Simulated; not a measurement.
**WO (septet): one geometry, many settings**

Aim: run WO (septet) at one geometry under a spread of methods and options, and see what each costs and gives.

Computed with an electronic-structure code, Gaussian basis. Level: the settings change from run to run.

17 further runs of the same task are left out: 2 for a known fault of the program, 5 that didn't finish, 10 set aside as unsound or not needed. Runs told in other sessions of the task aren't counted.

## (1) What is computed

The geometry is a PBE0/def2-TZVP stationary point (not a proven minimum). No spin-orbit coupling is included. Elements past krypton take def2 core potentials.

2 atoms, charge 0, spin multiplicity 7.

Atoms are counted from 1 here; the program's logs count them from 0.

Bond lengths: W1–O2 1.995 Å.

## (2) BCCD on ROHF/def2-SVP

File in.yaml:

```yaml
crystal:
  periodic: [false, false, false]
  atoms:
    - {symbol: W, position_ang: [0.000000, 0.000000, 0.000000]}
    - {symbol: O, position_ang: [0.000000, 0.000000, 1.994600]}
basis:
  gaussian: {orbitals: def2-SVP}
magnetization: {spin_polarized: false, initial_magnetization: 6}
correlation: {method: bccd, electrons: outside_noble_gas}
```

Started as:

```bash
dft run in.yaml --threads 1 --pin off --events-out ev --progress --plain --max-ram 2393MiB
```

The program printed, shortened:

```text
Functional definition: HF
  name "HF"
  cite "Fock, Z. Phys. 61, 126 (1930) doi:10.1007/BF01340294"
  parent pbe
[...]
443 factors; integrals over basis functions are off by at most 1.0e-3 eV
[...]
mean field -3839.71878753 eV, -141.1070627869 hartree, gradient 1.8e-6 eV, S^2 12.000000; 21 other end points of the search recorded, 0 dependent functions left out
[...]
determinant -3839.71878753 eV, -141.1070627869 hartree, with singles and doubles -3845.94992508 eV, -141.3360528683 hartree
determinant -3838.68967996 eV, -141.0692437813 hartree, with singles and doubles -3844.90419381 eV, -141.2976229528 hartree
determinant -3838.63710195 eV, -141.0673115751 hartree, with singles and doubles -3844.75528564 eV, -141.2921506784 hartree
determinant -3838.37175063 eV, -141.0575600938 hartree, with singles and doubles -3844.41972090 eV, -141.2798189016 hartree
determinant -3837.71809078 eV, -141.0335385374 hartree, with singles and doubles -3843.86637828 eV, -141.2594839357 hartree
determinant -3837.57809282 eV, -141.0283937073 hartree, with singles and doubles -3843.58237161 eV, -141.2490468828 hartree
determinant -3837.57592898 eV, -141.0283141877 hartree, with singles and doubles -3843.57804240 eV, -141.2488877876 hartree
determinant -3836.83207141 eV, -141.0009779261 hartree, with singles and doubles -3842.87842409 eV, -141.2231772889 hartree
determinant -3836.69933130 eV, -140.9960998171 hartree, with singles and doubles -3842.82079776 eV, -141.2210595603 hartree
determinant -3836.21889533 eV, -140.9784441209 hartree, with singles and doubles -3842.49264287 eV, -141.2090000904 hartree
5 core orbitals not correlated: weight in the atoms' cores, before any rotation towards them, 0.994 or more for the frozen orbitals, at most 0.004 for the correlated occupied ones
reference -3839.71878753 eV, -141.1070627869 hartree; 9, 3 occupied and 32, 38 virtual orbitals, 443 factors
second order -5.62936763 eV of doubles, -0.07674240 eV of singles
cycle   1  -6.19894417 eV  change    3.2e-2 eV  update   1.8e-2
[...]
cycle  11  -6.20416516 eV  change   -2.5e-7 eV  update   1.4e-5
Total energy: -3845.92295269 eV, -141.3350616513 hartree
```

It took 8 s on 1 thread of Arm Neoverse V1, shared host.

From the report: correlation -6.2042 eV; largest double amplitude 0.04.

## (3) NEVPT2(12,9)/def2-SVP

in.yaml: that of step 2 with these lines changed.

```diff
@@ -8,2 +8,4 @@
 magnetization: {spin_polarized: false, initial_magnetization: 6}
-correlation: {method: bccd, electrons: outside_noble_gas}
+correlation: {method: sc_nevpt2, electrons: outside_noble_gas, active_space: {window: {electrons: 12, orbitals: 9}, states: [{multiplicity: 7, weights: [1, 1, 1]}], root: 2}}
+accuracy: high
+scf: {lower_state_search: off}
```

Launched as before.

The program printed, shortened:

```text
Functional definition: HF
  name "HF"
  cite "Fock, Z. Phys. 61, 126 (1930) doi:10.1007/BF01340294"
  parent pbe
[...]
887 factors; integrals over basis functions are off by at most 3.0e-9 eV
[...]
mean field -3839.71890304 eV, -141.1070670319 hartree, gradient 3.2e-8 eV, S^2 12.000000; 0 other end points of the search recorded, 0 dependent functions left out
reference -3839.71890304 eV, -141.1070670319 hartree; 14, 8 occupied and 32, 38 virtual orbitals, 887 factors
state -3839.67905761 eV, -141.1056027393 hartree
state -3839.67905761 eV, -141.1056027393 hartree
state -3838.67125903 eV, -141.0685668245 hartree
state -3839.67905761 eV, -141.1056027393 hartree; corrected -3844.55289243 eV, -141.2847128653 hartree
state -3839.67905761 eV, -141.1056027393 hartree; corrected -3844.55289243 eV, -141.2847128653 hartree
state -3838.67125903 eV, -141.0685668245 hartree; corrected -3843.58134239 eV, -141.2490090597 hartree
Total energy: -3843.58134239 eV, -141.2490090597 hartree
Checks for a lower state left out: stability, starts, cluster_reference, orbital_swaps, neighbouring_geometries, increment
```

Wall time 1.4 s (1 thread of Arm Neoverse V1, shared host).


## (4) NEVPT2(10,8)/def2-SVP

File in.yaml:

```yaml
crystal:
  periodic: [false, false, false]
  atoms:
    - {symbol: W, position_ang: [0.000000, 0.000000, 0.000000]}
    - {symbol: O, position_ang: [0.000000, 0.000000, 1.994600]}
basis:
  gaussian: {orbitals: def2-SVP, fitting: {mean_field: def2-universal-jkfit}}
magnetization: {spin_polarized: false, initial_magnetization: 6}
hamiltonian: {pseudopotentials: {relativity: scalar}}
correlation: {method: sc_nevpt2, electrons: outside_noble_gas, active_space: {window: {electrons: 10, orbitals: 8}, states: [{multiplicity: 7, weights: [0.5, 1, 1, 1]}]}}
accuracy: high
```

Same command.

The program printed, shortened:

```text
Functional definition: HF
  name "HF"
  cite "Fock, Z. Phys. 61, 126 (1930) doi:10.1007/BF01340294"
  parent pbe
[...]
304 factors; integrals over basis functions are off by at most 9.7e-2 eV
[...]
mean field -3841.05312475 eV, -141.1560987753 hartree, gradient 1.7e-8 eV, S^2 12.000000; 14 other end points of the search recorded, 0 dependent functions left out
reference -3841.05312475 eV, -141.1560987753 hartree; 14, 8 occupied and 32, 38 virtual orbitals, 304 factors
state -3840.60474467 eV, -141.1396211110 hartree
state -3840.60474467 eV, -141.1396211110 hartree
state -3839.70291703 eV, -141.1064795568 hartree
state -3835.24057054 eV, -140.9424913479 hartree
state -3840.60474467 eV, -141.1396211110 hartree; corrected -3846.14426032 eV, -141.3431945567 hartree
state -3840.60474467 eV, -141.1396211110 hartree; corrected -3846.14426032 eV, -141.3431945567 hartree
state -3839.70291703 eV, -141.1064795568 hartree; corrected -3845.22233143 eV, -141.3093142946 hartree
state -3835.24057054 eV, -140.9424913479 hartree; corrected -3842.03774832 eV, -141.1922830242 hartree
an earlier search ended where averaged states of different weights were degenerate, so these states were given the mean of their weights and the orbitals were optimised with it
Total energy: -3844.70756292 eV, -141.2903969011 hartree
Relativity: scalar
```

Wall time 2.1 s (1 thread of Arm Neoverse V1, shared host).

From the report: 8 determinants; active occupations (of the averaged states) 1.71, 1.50, 1.50, 1.29, 1.00, 1.00, 1.00, 1.00.

## (5) BCCD(T)/def2-SVP

File in.yaml:

```yaml
crystal:
  periodic: [false, false, false]
  atoms:
    - {symbol: W, position_ang: [0.000000, 0.000000, 0.000000]}
    - {symbol: O, position_ang: [0.000000, 0.000000, 1.994600]}
basis:
  gaussian: {orbitals: def2-SVP}
magnetization: {spin_polarized: false, initial_magnetization: 6}
hamiltonian: {xc: {name: PBE}}
correlation: {method: bccd_t, electrons: outside_noble_gas}
output: {forces: true}
```

Launched as before.

The program printed, shortened:

```text
Functional definition: PBE
  name "PBE"
  cite "Perdew, Burke & Ernzerhof, Phys. Rev. Lett. 77, 3865 (1996) doi:10.1103/PhysRevLett.77.3865"
  parent pbe
[...]
443 factors; integrals over basis functions are off by at most 1.0e-3 eV
[...]
mean field -3864.10749137 eV, -142.0033311219 hartree, gradient 3.3e-6 eV, S^2 12.000000; 13 other end points of the search recorded, 0 dependent functions left out
[...]
5 core orbitals not correlated: weight in the atoms' cores, before any rotation towards them, 0.993 or more for the frozen orbitals, at most 0.006 for the correlated occupied ones
reference -3838.87730999 eV, -141.0761390577 hartree; 9, 3 occupied and 32, 38 virtual orbitals, 443 factors
second order -6.44901495 eV of doubles, -0.65963687 eV of singles
cycle   1  -6.57151857 eV  change    5.0e-1 eV  update   1.4e-1
[...]
cycle  18  -6.97156622 eV  change    3.7e-7 eV  update   4.9e-7
perturbative correction -0.19166861 eV, -0.0070436914 hartree
[...]
Total energy: -3846.04054482 eV, -141.3393830824 hartree
Atom 0 at     0.000000     0.000000     0.000000 Å, force    -0.000000     0.000000    -0.604336 eV/Å
Atom 1 at     0.000000     0.000000     1.994600 Å, force     0.000000    -0.000000     0.604336 eV/Å
Dipole moment:     0.000000     0.000000    -0.615881 e Å
```

Run time: 18 s. Hardware: 1 thread of Arm Neoverse V1, shared host.

From the report: correlation -7.1632 eV; largest double amplitude 0.04.

## (6) All runs side by side

| level | correlated | functions | energy (eV) | time |
| --- | --- | --- | --- | --- |
| BCCD on ROHF/def2-SVP | outside noble gas | 46 | -3845.9230 | 8 s |
| NEVPT2(12,9)/def2-SVP (excited root 2 of an average) | outside noble gas | 46 | -3843.5813 | 1.4 s |
| NEVPT2(10,8)/def2-SVP (mean of several states, relativity set) | outside noble gas | 46 | -3844.7076 | 2.1 s |
| BCCD(T)/def2-SVP (on PBE orbitals) | outside noble gas | 46 | -3846.0405 | 18 s |

## (7) What came out

| quantity | value |
| --- | --- |
| runs | 4 |
| quickest | NEVPT2(12,9)/def2-SVP (excited root 2 of an average), 1.4 s |
| slowest | BCCD(T)/def2-SVP (on PBE orbitals), 18 s |

What this shows: Total energies in different bases, with other cores or another treatment of relativity can't be set against each other. BCCD(T)/def2-SVP (on PBE orbitals) took 12 times as long as NEVPT2(12,9)/def2-SVP (excited root 2 of an average); the jobs differ in more than the method.
